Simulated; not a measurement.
# Ga2S3: a point defect seen from the nuclei (Pb on a Ga site)

Aim: the field gradients at and around a point defect: Pb on a Ga site in Ga2S3, cell charge -1. The cell is a supercell built from a COD entry. Planned: a single point, then a relaxation, then a check of dr2_threshold.

Computed with an electronic-structure code (DFT, PBE, plane-wave PAW, default files, scalar-relativistic, as far as a step names no other, unless a step's input says otherwise).

## 1. Starting point

It takes space group P1 (No. 1, triclinic). The conventional cell has a = 9.497 Å, b = 9.497 Å, c = 9.588 Å, α = 84.37°, β = 84.37°, γ = 84.66°. Ga (site symmetry 1) has 4 S at 2.19 to 2.33 Å as nearest neighbours. Only part of the 40 independent sites is listed.

Structure file:

```xyz
40
Lattice="-3.6339 6.3950 6.0074 -3.6339 -6.3950 6.0074 14.7409 0.0000 -6.0074" Properties=species:S:1:pos:R:3 pbc="T T T"
Ga    5.5668   -0.6245    0.7516
Ga    1.9328   -0.6245    6.7591
Ga   -3.6207    2.5730    6.7591
Ga   -3.6207   -3.8220    6.7591
Ga    3.7498    0.6245    3.7554
Ga    7.3837    0.6245   -2.2521
Ga   -1.8037   -2.5730    3.7554
Ga   -1.8037    3.8220    3.7554
Pb    1.8042   -0.4345    0.6944
Ga   -1.8297   -0.4345    6.7018
Ga    7.3577    2.7630    0.6944
Ga    7.3577   -3.6320    0.6944
Ga   -0.0127    0.4345    3.6981
Ga   -3.6466    0.4345    9.7055
Ga    5.5408    3.6320    3.6981
Ga    5.5408   -2.7630    3.6981
S     1.9229   -2.6469    5.9101
S     5.5568   -2.6469   -0.0973
S    11.1103   -5.8444   -0.0973
S    11.1103    0.5506   -0.0973
S     3.7399    2.6469    2.9064
S     3.7399   -3.7481    2.9064
S    12.9273   -0.5506   -3.1010
S     9.2934   -0.5506    2.9064
S     1.9353   -0.5915    3.0031
S    -1.6986   -0.5915    9.0105
S     7.4888    2.6060    3.0031
S     7.4888   -3.7890    3.0031
S     0.1184    0.5915    6.0068
S     3.7523    0.5915   -0.0006
S     9.3058   -2.6060   -0.0006
S     9.3058    3.7890   -0.0006
S     7.4567    0.5372    0.0505
S     3.8228    0.5372    6.0579
S    -1.7307    3.7347    6.0579
S    -1.7307   -2.6603    6.0579
S     5.6397   -0.5372    3.0542
S     9.2737   -0.5372   -2.9532
S     0.0862   -3.7347    3.0542
S     0.0862    2.6603    3.0542
```

Atom 9 of the input is the impurity.

## 2. Gradients at the starting positions

The input, input.yaml:

```yaml
crystal:
  lattice:
    - [-3.63392, 6.395, 6.00742]
    - [-3.63392, -6.395, 6.00742]
    - [14.74092, 0.0, -6.00742]
  atoms:
    - { symbol: Ga, position: [0.284795, 0.382455, 0.54213] }
    - { symbol: Ga, position: [0.784795, 0.882455, 0.54213] }
    - { symbol: Ga, position: [0.784795, 0.382455, 0.04213] }
    - { symbol: Ga, position: [0.284795, 0.882455, 0.04213] }
    - { symbol: Ga, position: [0.632455, 0.534795, 0.54213] }
    - { symbol: Ga, position: [0.132455, 0.034795, 0.54213] }
    - { symbol: Ga, position: [0.132455, 0.534795, 0.04213] }
    - { symbol: Ga, position: [0.632455, 0.034795, 0.04213] }
    - { symbol: Pb, position: [0.123955, 0.191895, 0.20026] }
    - { symbol: Ga, position: [0.623955, 0.691895, 0.20026] }
    - { symbol: Ga, position: [0.623955, 0.191895, 0.70026] }
    - { symbol: Ga, position: [0.123955, 0.691895, 0.70026] }
    - { symbol: Ga, position: [0.441895, 0.373955, 0.20026] }
    - { symbol: Ga, position: [0.941895, 0.873955, 0.20026] }
    - { symbol: Ga, position: [0.941895, 0.373955, 0.70026] }
    - { symbol: Ga, position: [0.441895, 0.873955, 0.70026] }
    - { symbol: S, position: [0.53245, 0.94635, 0.495] }
    - { symbol: S, position: [0.03245, 0.44635, 0.495] }
    - { symbol: S, position: [0.03245, 0.94635, 0.995] }
    - { symbol: S, position: [0.53245, 0.44635, 0.995] }
    - { symbol: S, position: [0.69635, 0.28245, 0.495] }
    - { symbol: S, position: [0.19635, 0.78245, 0.495] }
    - { symbol: S, position: [0.19635, 0.28245, 0.995] }
    - { symbol: S, position: [0.69635, 0.78245, 0.995] }
    - { symbol: S, position: [0.3726, 0.4651, 0.3378] }
    - { symbol: S, position: [0.8726, 0.9651, 0.3378] }
    - { symbol: S, position: [0.8726, 0.4651, 0.8378] }
    - { symbol: S, position: [0.3726, 0.9651, 0.8378] }
    - { symbol: S, position: [0.7151, 0.6226, 0.3378] }
    - { symbol: S, position: [0.2151, 0.1226, 0.3378] }
    - { symbol: S, position: [0.2151, 0.6226, 0.8378] }
    - { symbol: S, position: [0.7151, 0.1226, 0.8378] }
    - { symbol: S, position: [0.38325, 0.29925, 0.6741] }
    - { symbol: S, position: [0.88325, 0.79925, 0.6741] }
    - { symbol: S, position: [0.88325, 0.29925, 0.1741] }
    - { symbol: S, position: [0.38325, 0.79925, 0.1741] }
    - { symbol: S, position: [0.54925, 0.63325, 0.6741] }
    - { symbol: S, position: [0.04925, 0.13325, 0.6741] }
    - { symbol: S, position: [0.04925, 0.63325, 0.1741] }
    - { symbol: S, position: [0.54925, 0.13325, 0.1741] }
total_charge: -1
kpoints:
  mp_grid: { grid: [3, 3, 2] }
scf:
  occupations: { method: fermi_dirac, width: 0.01 }
hamiltonian:
  xc: pbe
  pseudopotentials: { kind: paw }
output:
  forces: true
  stress: true
  populations: true
  efg:
    quadrupole_moments_barn: { Ga: 0.107, S: -0.0694 }
    contact_densities: true
  write_density: true
  write_potential: true
  elf: true
  volumetric_format: npy
```

Run with:

```sh
> dft run input.yaml --threads 4 --pin off --max-ram 8192MiB --backend cpu --events-out ev --progress --plain --runs-dir out
```

The program printed:

```text
Warning: RAYON_NUM_THREADS=4 ignored (pool sized by the plan → 4); use --threads N
Pb: output.efg is read without spin–orbit coupling, which moves field gradients at and beside such atoms by some per cent and up to a factor of two; PAW files take it under magnetization.noncollinear and magnetization.spin_orbit
Engine: dft, x86_64-unknown-linux-gnu
Pseudopotentials: kind: paw
Pseudopotential: Ga, paw, valence charge 13, recommended cutoff 420 eV (normal), Ga.paw
Pseudopotential: Pb, paw, valence charge 14, recommended cutoff 420 eV (normal), Pb.paw
Pseudopotential: S, paw, valence charge 6, recommended cutoff 420 eV (normal), S.paw
Functional definition: PBE
  parameter kappa = 0.804
  parameter beta = 0.06672455060314922
  exchange = pbe_x(kappa = kappa, mu = beta*pi^2/3)
  correlation = pbe_c(beta = beta)
Crystal: 40 atoms, lattice volume = 853.405 Å³
Basis set: ecut = 420 eV, 16671 PW (Γ), exchange–correlation on 128×128×216 points (8 copies of the dense FFT grid, shifted against one another)
Bands: 217, of which v1, the nominal top of the filled ones, is band 177 counted from 1 (176 counted from 0)
Symmetry: 1 space group operations
Space group: P1 (ITA 1), of the structure as read, at distance tolerance 9.5e-5 Å
k-points: 10 of 18 (time reversal used)
Non-local potential: Ga, projectors of the file, l = 0: 2, l = 1: 2, l = 2: 3, l = 3: 1
Non-local potential: Pb, projectors of the file, l = 0: 2, l = 1: 2, l = 2: 2, l = 3: 2
Non-local potential: S, projectors of the file, l = 0: 2, l = 1: 2, l = 2: 2
PAW form: soft (Blöchl's): semilocal exchange-correlation on the pseudo side does not see the compensation charge
PAW one-centre angular grid: Ga, 590 points (default); XC on 64 Gauss nodes
PAW one-centre angular grid: Pb, 590 points (default); XC on 64 Gauss nodes
PAW one-centre angular grid: S, 110 points (default); XC on 64 Gauss nodes
Initial density: superposition of atomic densities (neutral atoms scaled as one to the charged cell's electrons: chi_scale 0, normalization atom), corrected by the library's trained network
Initial wavefunctions: pseudopotential atomic-orbital guess
Functional: x = pbe(κ = 0.804, μ = 0.2195149727645171), c = pbe(β = 0.06672455060314922)
SCF iter   1: F=—  HF=-90314.442183 eV  |F-HF|=—  |Δ(HF+E_count)|=         —  Δρ=1.19e-2  dr2=2.44e0  ethr=1.77e-3  ⟨swp⟩=8.4  Hψ=9584  notcnv=0  defer=134
preconditioner: auto → Resta (q_TF=auto, 2.356 Å⁻¹)  ε∞=4.0  [insulator: Δε(μ)=0.198 eV  Ē_g=13.733 eV  σ=0.010 eV  W_gap=1.00  n_scr=196 (ndim 8)  ℏωp=23.9 eV  f_vac=0.019  D(μ)=0.00/eV (n_scr^D=0)  ε∞_Penn≈4.0]
SCF iter   2: F=—  HF=-90313.909105 eV  |F-HF|=—  |Δ(HF+E_count)|=   5.33e-1  Δρ=3.80e-3  dr2=1.43e-1  ethr=6.88e-4  ⟨swp⟩=4.0  Hψ=4425  notcnv=0  defer=321
preconditioner: auto → LDOS  [insulator: Δε(μ)=0.046 eV  Ē_g=13.886 eV  σ=0.010 eV  W_gap=0.81  n_scr=196 (ndim 8)  ℏωp=23.9 eV  f_vac=0.019  D(μ)=2.81/eV (n_scr^D=6)  ε∞_Penn≈4.0  β→1.0]
[... 5 lines left out ...]
SCF iter   8: F=—  HF=-90313.847000 eV  |F-HF|=—  |Δ(HF+E_count)|=   6.14e-4  Δρ=1.19e-5  dr2=1.46e-6  ethr=2.29e-9  ⟨swp⟩=2.4  Hψ=3960  notcnv=0  defer=321
SCF iter   9: F=—  HF=-90313.847001 eV  |F-HF|=—  |Δ(HF+E_count)|=   9.43e-7  Δρ=7.02e-6  dr2=5.86e-7  ethr=4.11e-10  ⟨swp⟩=2.3  Hψ=3643  notcnv=0  defer=321
SCF iter  10: F=-90313.847001 eV  HF=-90313.847001 eV  |F-HF|=1.37e-8  |Δ(HF+E_count)|=   2.93e-8  Δρ=1.49e-6  dr2=2.39e-8  ethr=2.82e-11  ⟨swp⟩=19.4  Hψ=24530  notcnv=0
SCF 1 converged in 10 iterations: F = -90313.847001 eV  dr2 = 2.39e-8
SCF converged after 10 iterations
Free energy (F): -90313.847001 eV
Harris-Foulkes:  -90313.847001 eV  (|F-HF|=1.37e-8)
Internal energy: -90313.845782 eV  (E = F + TS)
E sigma→0 (E₀):  -90313.846392 eV
Entropy (-TS):   -0.001218 eV (-0.030 meV/atom)
Fermi energy:    8.350186 eV
--- Per-component energies (eV) ---
[... 15 lines left out ...]
--- Forces (eV/Å), atoms counted from 1 ---
  atom   1  Ga     0.03123541     0.21864592    -0.04564645
  atom   2  Ga    -0.00739941     0.13832833    -0.15889651
  atom   3  Ga     0.13271179    -0.00927016    -0.04094094
  atom   4  Ga    -0.13692053     0.04736247    -0.02127737
  atom   5  Ga    -0.15640364    -0.23604096     0.27834542
  atom   6  Ga    -0.02404045    -0.08605239     0.05488188
  atom   7  Ga     0.03056205    -0.11142030     0.01027733
  atom   8  Ga    -0.01865016    -0.48535315     0.19753215
  atom   9  Pb     0.74432413    -0.49740898     0.44042625
  atom  10  Ga     0.10605322     0.12304388    -0.01604011
  atom  11  Ga    -0.03168038    -0.00964735    -0.02923334
  atom  12  Ga     0.10451149    -0.12527445     0.04015696
  atom  13  Ga     0.18595346    -0.01992617     0.25045074
  atom  14  Ga     0.32454248     0.14424996     0.07755447
  atom  15  Ga     0.06669245    -0.00031956     0.06377070
  atom  16  Ga     0.07120690     0.00054869    -0.00710206
  atom  17  S     -0.19410016    -0.28385930    -0.22398929
  atom  18  S     -0.27762176    -0.12716298    -0.25817814
  atom  19  S     -5.34054672     2.89664209    -2.42751322
  atom  20  S     -0.34796093    -0.37209703    -0.23414308
  atom  21  S     -0.23391240     0.18034608    -0.25891197
  atom  22  S     -0.24306498     0.16279122    -0.25433440
  atom  23  S     -0.22682364     0.21708190    -0.29012275
  atom  24  S     -0.23867088     0.21572799    -0.20002242
  atom  25  S      0.23142335    -0.10219371     4.94426782
  atom  26  S     -0.02538474    -0.22677881     0.13536610
  atom  27  S      0.02359524    -0.23088678     0.13813589
  atom  28  S     -0.02797173    -0.17166283     0.02177012
  atom  29  S     -0.11720529     0.27091297     0.16694220
  atom  30  S      4.08463676     2.29145075    -1.62508868
  atom  31  S     -0.13049146     0.41539214     0.06192031
  atom  32  S      0.02530522     0.19317258     0.11353744
  atom  33  S      0.35020571    -0.09311572     0.06750256
  atom  34  S      0.30327661     0.03611172     0.21221122
  atom  35  S      0.15251628    -4.56121661    -1.54332798
  atom  36  S      0.13238475    -0.13789153     0.09821528
  atom  37  S      0.14999065     0.12805540     0.04451633
  atom  38  S      0.13404153     0.09245975     0.21223588
  atom  39  S      0.15000166     0.08399194     0.07835867
  atom  40  S      0.24365223     0.03125194    -0.07361564
  max |Σ_I F_I| component: 2.59e-5 eV/Å
--- Stress (GPa, compression-positive) ---
        7.265875      -0.241492       0.391310
       -0.241492       7.310755      -0.055164
        0.391310      -0.055165       7.308633
  P = ⅓ Tr σ = 7.2951 GPa (72.951 kbar)
--- PAW observables at the nuclei: V_zz in 10²¹ V/m², potentials from the cell's mean, atoms counted from 1 ---
  atom   1  Ga V_zz =    -5.787752   η = 0.4028   by run symmetry: allowed   C_q = -14.9744 MHz
            electrostatic potential = -4128.853228 V   contact ρ = 187410.946777 e/Å³
  atom   2  Ga V_zz =    -5.577417   η = 0.3016   by run symmetry: allowed   C_q = -14.4302 MHz
            electrostatic potential = -4128.965234 V   contact ρ = 187412.265317 e/Å³
  atom   3  Ga V_zz =    -5.673322   η = 0.2478   by run symmetry: allowed   C_q = -14.6783 MHz
            electrostatic potential = -4128.910073 V   contact ρ = 187411.134433 e/Å³
  atom   4  Ga V_zz =    -4.784633   η = 0.3690   by run symmetry: allowed   C_q = -12.3790 MHz
            electrostatic potential = -4128.891809 V   contact ρ = 187410.791625 e/Å³
  atom   5  Ga V_zz =    -5.791531   η = 0.3724   by run symmetry: allowed   C_q = -14.9841 MHz
            electrostatic potential = -4128.915856 V   contact ρ = 187410.597495 e/Å³
  atom   6  Ga V_zz =    -5.464127   η = 0.3748   by run symmetry: allowed   C_q = -14.1371 MHz
            electrostatic potential = -4128.823157 V   contact ρ = 187410.057806 e/Å³
  atom   7  Ga V_zz =    -5.602387   η = 0.3704   by run symmetry: allowed   C_q = -14.4948 MHz
            electrostatic potential = -4128.838638 V   contact ρ = 187410.977456 e/Å³
  atom   8  Ga V_zz =    -6.344544   η = 0.3083   by run symmetry: allowed   C_q = -16.4149 MHz
            electrostatic potential = -4128.936720 V   contact ρ = 187411.700222 e/Å³
  atom   9  Pb V_zz =   -33.144265   η = 0.0712   by run symmetry: allowed
            electrostatic potential = -17475.209648 V   contact ρ = 16532375.341610 e/Å³
  atom  10  Ga V_zz =    -5.870888   η = 0.1876   by run symmetry: allowed   C_q = -15.1894 MHz
            electrostatic potential = -4128.884836 V   contact ρ = 187411.193527 e/Å³
  atom  11  Ga V_zz =    -5.808468   η = 0.1121   by run symmetry: allowed   C_q = -15.0279 MHz
            electrostatic potential = -4128.854865 V   contact ρ = 187410.886468 e/Å³
  atom  12  Ga V_zz =    -5.638123   η = 0.1470   by run symmetry: allowed   C_q = -14.5872 MHz
            electrostatic potential = -4128.893915 V   contact ρ = 187410.918962 e/Å³
  atom  13  Ga V_zz =    -5.539257   η = 0.0536   by run symmetry: allowed   C_q = -14.3314 MHz
            electrostatic potential = -4128.877964 V   contact ρ = 187409.963261 e/Å³
  atom  14  Ga V_zz =    -6.187620   η = 0.1441   by run symmetry: allowed   C_q = -16.0089 MHz
            electrostatic potential = -4128.836821 V   contact ρ = 187410.387295 e/Å³
  atom  15  Ga V_zz =    -5.617519   η = 0.1207   by run symmetry: allowed   C_q = -14.5339 MHz
            electrostatic potential = -4128.815166 V   contact ρ = 187410.341294 e/Å³
  atom  16  Ga V_zz =    -5.713803   η = 0.1783   by run symmetry: allowed   C_q = -14.7830 MHz
            electrostatic potential = -4128.862550 V   contact ρ = 187411.588677 e/Å³
  atom  17  S  V_zz =   -14.881040   η = 0.5258   by run symmetry: allowed   C_q = +24.9716 MHz
            electrostatic potential = -1633.412834 V   contact ρ = 19769.378135 e/Å³
  atom  18  S  V_zz =   -14.724163   η = 0.5560   by run symmetry: allowed   C_q = +24.7084 MHz
            electrostatic potential = -1633.350542 V   contact ρ = 19769.123760 e/Å³
  atom  19  S  V_zz =   -12.964090   η = 0.6416   by run symmetry: allowed   C_q = +21.7548 MHz
            electrostatic potential = -1633.680502 V   contact ρ = 19770.008876 e/Å³
  atom  20  S  V_zz =   -14.671729   η = 0.5757   by run symmetry: allowed   C_q = +24.6204 MHz
            electrostatic potential = -1633.432574 V   contact ρ = 19769.066028 e/Å³
  atom  21  S  V_zz =   -14.736945   η = 0.5566   by run symmetry: allowed   C_q = +24.7298 MHz
            electrostatic potential = -1633.331617 V   contact ρ = 19769.124706 e/Å³
  atom  22  S  V_zz =   -14.820361   η = 0.5402   by run symmetry: allowed   C_q = +24.8698 MHz
            electrostatic potential = -1633.345017 V   contact ρ = 19769.140553 e/Å³
  atom  23  S  V_zz =   -14.578947   η = 0.5646   by run symmetry: allowed   C_q = +24.4647 MHz
            electrostatic potential = -1633.333760 V   contact ρ = 19769.194324 e/Å³
  atom  24  S  V_zz =   -14.475432   η = 0.5430   by run symmetry: allowed   C_q = +24.2910 MHz
            electrostatic potential = -1633.276955 V   contact ρ = 19769.255864 e/Å³
  atom  25  S  V_zz =    -9.765672   η = 0.2839   by run symmetry: allowed   C_q = +16.3876 MHz
            electrostatic potential = -1632.843239 V   contact ρ = 19770.779655 e/Å³
  atom  26  S  V_zz =   -10.097575   η = 0.1038   by run symmetry: allowed   C_q = +16.9446 MHz
            electrostatic potential = -1632.418077 V   contact ρ = 19768.648194 e/Å³
  atom  27  S  V_zz =    -9.932895   η = 0.1019   by run symmetry: allowed   C_q = +16.6682 MHz
            electrostatic potential = -1632.389673 V   contact ρ = 19768.631497 e/Å³
  atom  28  S  V_zz =    -9.773354   η = 0.0790   by run symmetry: allowed   C_q = +16.4005 MHz
            electrostatic potential = -1632.453551 V   contact ρ = 19768.949326 e/Å³
  atom  29  S  V_zz =   -10.095679   η = 0.0834   by run symmetry: allowed   C_q = +16.9414 MHz
            electrostatic potential = -1632.517926 V   contact ρ = 19768.854826 e/Å³
  atom  30  S  V_zz =   -10.047589   η = 0.2915   by run symmetry: allowed   C_q = +16.8607 MHz
            electrostatic potential = -1632.740646 V   contact ρ = 19770.024330 e/Å³
  atom  31  S  V_zz =   -10.399176   η = 0.1081   by run symmetry: allowed   C_q = +17.4507 MHz
            electrostatic potential = -1632.483128 V   contact ρ = 19768.654498 e/Å³
  atom  32  S  V_zz =    -9.998915   η = 0.0998   by run symmetry: allowed   C_q = +16.7790 MHz
            electrostatic potential = -1632.428424 V   contact ρ = 19768.831593 e/Å³
  atom  33  S  V_zz =   -10.441610   η = 0.0917   by run symmetry: allowed   C_q = +17.5219 MHz
            electrostatic potential = -1632.481714 V   contact ρ = 19768.685507 e/Å³
  atom  34  S  V_zz =   -10.329514   η = 0.0517   by run symmetry: allowed   C_q = +17.3338 MHz
            electrostatic potential = -1632.564080 V   contact ρ = 19768.884186 e/Å³
  atom  35  S  V_zz =   -10.361556   η = 0.2304   by run symmetry: allowed   C_q = +17.3876 MHz
            electrostatic potential = -1632.901209 V   contact ρ = 19771.198119 e/Å³
  atom  36  S  V_zz =   -10.176388   η = 0.0383   by run symmetry: allowed   C_q = +17.0768 MHz
            electrostatic potential = -1632.448166 V   contact ρ = 19769.046866 e/Å³
  atom  37  S  V_zz =   -10.084764   η = 0.0831   by run symmetry: allowed   C_q = +16.9231 MHz
            electrostatic potential = -1632.434586 V   contact ρ = 19768.873016 e/Å³
  atom  38  S  V_zz =   -10.089262   η = 0.0266   by run symmetry: allowed   C_q = +16.9306 MHz
            electrostatic potential = -1632.446683 V   contact ρ = 19768.781150 e/Å³
  atom  39  S  V_zz =   -10.058855   η = 0.0745   by run symmetry: allowed   C_q = +16.8796 MHz
            electrostatic potential = -1632.452323 V   contact ρ = 19769.046406 e/Å³
  atom  40  S  V_zz =   -10.256305   η = 0.0811   by run symmetry: allowed   C_q = +17.2109 MHz
            electrostatic potential = -1632.467793 V   contact ρ = 19768.959544 e/Å³
--- Band table (eV; the first three rows and the last of 10) ---
[... 4 lines left out ...]
--- Löwdin populations: 40 sites ---
  site symbol       q [e]
[... 40 lines left out ...]
  spilling = 0.005096 (of n_electrons = 354.000000)
```

Wall time 51 s (4 threads of an x86-64 CPU, shared host); peak memory 4.2 GiB.

At the end: no gap over 0.1 eV on the mesh, largest force 6.543 eV/Å, pressure 7.3 GPa.

The printed gradients, by site: 12 of 40, those nearest the defect, the farthest of each element and the two largest gradients.

```tsv
site	atoms	distance from the defect (Å)	V_zz (10²¹ V/m²)	η	C_Q (MHz)
Pb	9	0.00	-33.1	0.07	–
S19	19	2.20	-12.96	0.64	21.8 (³³S)
S30	30	2.31	-10.05	0.29	16.9 (³³S)
S25	25	2.32	-9.77	0.28	16.4 (³³S)
S35	35	2.32	-10.36	0.23	17.4 (³³S)
Ga4	4	3.50	-4.78	0.37	-12.4 (⁷¹Ga)
Ga13	13	3.62	-5.54	0.05	-14.3 (⁷¹Ga)
Ga14	14	3.62	-6.19	0.14	-16.0 (⁷¹Ga)
Ga8	8	3.64	-6.34	0.31	-16.4 (⁷¹Ga)
S17	17	5.67	-14.88	0.53	25.0 (³³S)
Ga11	11	6.41	-5.81	0.11	-15.0 (⁷¹Ga)
S38	38	7.65	-10.09	0.03	16.9 (³³S)
```

C_Q = eQV_zz/h, which is 24.18 MHz for Q = 1 b and V_zz = 10²¹ V/m²; η = (V_xx − V_yy)/V_zz. Nuclear quadrupole moments: year-2017 set (Pyykkö). A dash under C_Q marks elements without a common quadrupolar isotope.

Direction of the V_zz axis (Cartesian unit vector):

```tsv
site	atom	x	y	z
Ga1	1	-0.03	0.92	0.39
Ga2	2	-0.06	0.93	0.37
Ga3	3	-0.07	0.91	0.41
Ga4	4	-0.03	0.91	0.42
Ga5	5	0.11	0.89	-0.44
Ga6	6	0.05	0.91	-0.40
Ga7	7	0.04	0.91	-0.41
Ga8	8	0.03	0.91	-0.41
Pb	9	0.79	-0.50	0.34
Ga10	10	0.83	-0.46	0.32
```

Density in a lattice plane of the grid's cell (edges 9.50 and 15.92 Å, at 0.124 of the third edge), which holds Ga and Pb.

Values in e/Å³, 12 rows by 8 columns:
```
0.02 0.33 0.74 0.08 0.05 0.05 0.16 0.09
0.03 0.05 0.05 0.05 0.19 0.82 0.15 0.05
0.02 0.46 0.74 0.12 0.64 0.51 1.48 0.12
0.13 0.96 0.12 0.03 0.09 3.07 0.33 0.03
0.43 0.81 0.04 0.07 0.73 0.28 0.03 0.07
4.53 0.13 0.07 0.66 0.56 0.06 0.82 0.65
0.05 0.05 0.15 0.08 0.02 0.33 0.74 0.08
0.20 0.82 0.16 0.06 0.03 0.05 0.05 0.05
0.65 0.59 2.86 0.17 0.03 0.46 0.73 0.13
0.11 3.96 0.82 0.03 0.13 0.96 0.12 0.03
0.78 0.31 0.03 0.07 0.43 0.81 0.04 0.08
0.55 0.06 0.82 0.65 4.53 0.13 0.07 0.66
```
Columns run along the first of these edges and rows up along the second, over one cell in 8 and 12 even steps from the bottom left corner. Atoms in the plane (fractional): Ga at (0.03, 0.54), Ga at (0.53, 0.04), Pb at (0.19, 0.20), Ga at (0.69, 0.70).

ELF in the same plane.

Ten even steps from ' ' (0.01) to '@' (0.93):
```
::  @@@@##**::::..  ..::==++
  --@@@@**        ::--::    
  ..==..      ::##%%##..    
    ..####::::%%%%%%**::..  
  ++@@@@%%..==%%%%++..::::  
::@@%%%%--  --==::  ..::..  
==%%%%==      ..::..::..    
::::::..    ==##%%++..      
    ::    ++%%##%%--..####--
  ::..  ::##%%@@==..@@@@%%::
::..  ..::==++::  @@@@##**::
    ::--..      --@@@@**    
::**%%##..      ..==..      
%%%%%%==--::      ..####::::
%%%%------::    ++@@@@%%..==
--::    ==..  ::@@%%%%--  --
..--::==::    ==%%%%==      
****--        ::::::..    ==
##%%::..####--    ::    ++%%
%%==..@@@@%%::  ::..  ::##%%
```
Columns run along the first of these edges and rows up along the second, over one cell in 14 and 20 even steps from the bottom left corner. Atoms in the plane (fractional): Ga at (0.03, 0.54), Ga at (0.53, 0.04), Pb at (0.19, 0.20), Ga at (0.69, 0.70).

Both are smooth fields of the valence electrons: close to the nuclei they are not physical.

Maxima of ELF outside the ion cores: 0.94 beside S, off the lines to its neighbours, 0.8 Å from S; 0.88 on the S–Ga line, 0.9 Å from S; 0.84 in the shell around S, 0.8 Å from S.

[end of part 1 of 3]
